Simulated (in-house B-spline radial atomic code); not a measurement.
# Am²⁸⁺: ionisation energy by several methods

Wanted: one ionisation energy, Am²⁸⁺ to configuration [Kr] 4d10 4f14 5s2 5p4, up the ladder of functionals.

The numbers are computed with in-house B-spline radial atomic code version 1 (scalar-relativistic (X2C), several functionals, spin-polarised; spherical all-electron atom at the radial basis limit), except any that are marked as measured or tabulated.

## 1. Starting point

| Item | Value |
| --- | --- |
| element | americium (Z = 95) |
| charge | +28 |
| electrons | 67 |
| configuration | [Kr] 4d10 4f14 5s2 5p5 |
| nucleus | Fermi, rms radius 5.905 fm |

The outer shells:

[Kr] 4d10 4f14 5s2 5p5
```
[Kr] core
4d [↑↓][↑↓][↑↓][↑↓][↑↓]
4f [↑↓][↑↓][↑↓][↑↓][↑↓][↑↓][↑↓]
5s [↑↓]
5p [↑↓][↑↓][↑ ]
```

Where spins are not typed, each open shell is filled with up spins first.

## 2. SCAN

The run's settings:

```ini
Z = 95
electrons = 67.0
configuration = [Kr] 4d10 4f14 5s2 5p5
hamiltonian = x2c
method = scan,scan
spin_polarised = True
nucleus = fermi
rms_radius = 5.9048
mass_number = 243
atomic_mass = 243.061379889
speed_of_light = 137.035999084
```

## 3. OLYP

The settings differ from step 2 so:

```diff
@@ -4,3 +4,3 @@
 hamiltonian = x2c
-method = scan,scan
+method = optx,lyp
 spin_polarised = True
```

## 4. AM05

The settings differ from step 3 so:

```diff
@@ -4,3 +4,3 @@
 hamiltonian = x2c
-method = optx,lyp
+method = am05
 spin_polarised = True
```

## 5. LDA (PW92)

The settings differ from step 4 so:

```diff
@@ -4,3 +4,3 @@
 hamiltonian = x2c
-method = am05
+method = lda,pw
 spin_polarised = True
```

Q: The tabulated ionisation energy is 900 ± 50 eV (tabulated theoretical; NIST Atomic Spectra Database). What does each method give, and which comes nearest?

**Answer**, as computed:

| method | rung | total energy (hartree) | ΔSCF (eV) | −ε highest (eV) | ΔSCF less tabulated (eV) |
| --- | --- | --- | --- | --- | --- |
| LDA (PW92) | LDA | -30060.4140 | 915.64 | 898.48 (5p down) | +15.64 |
| OLYP | GGA | -30087.0514 | 915.18 | 898.59 (5p down) | +15.18 |
| AM05 | GGA | -30062.0561 | 914.89 | 897.91 (5p down) | +14.89 |
| SCAN | meta-GGA | -30078.5518 | 915.42 | 898.40 (5p down) | +15.42 |

Tables give 900 ± 50 eV (tabulated theoretical; NIST Atomic Spectra Database) for the ionisation energy. AM05 misses by +14.89 eV, the least, and LDA (PW92) by +15.64 eV (1.7 %), the most. Mean absolute error by rung (exchange-only levels left out): LDA 15.64 eV, GGA 15.03 eV, meta-GGA 15.42 eV. The table's own uncertainty is as large as these misses, so the order means little. All methods miss on the same side by much the same amount, which points to something that they share. Relativistic terms that these runs lack, spin-orbit coupling above all, can be far larger than the gaps between close methods, so the nearest may be so by luck. Spin-orbit coupling is left out. Open shells are averaged (over orientations, and over spins where the run is restricted), while tables refer to the lowest levels.

Members of this set that are not shown: 3 used exact exchange with fractional occupations of an open shell, which is unsound here.

Timing: 4 timed runs behind this took 0.24 to 0.43 s of wall time each, on one thread (processor not recorded).
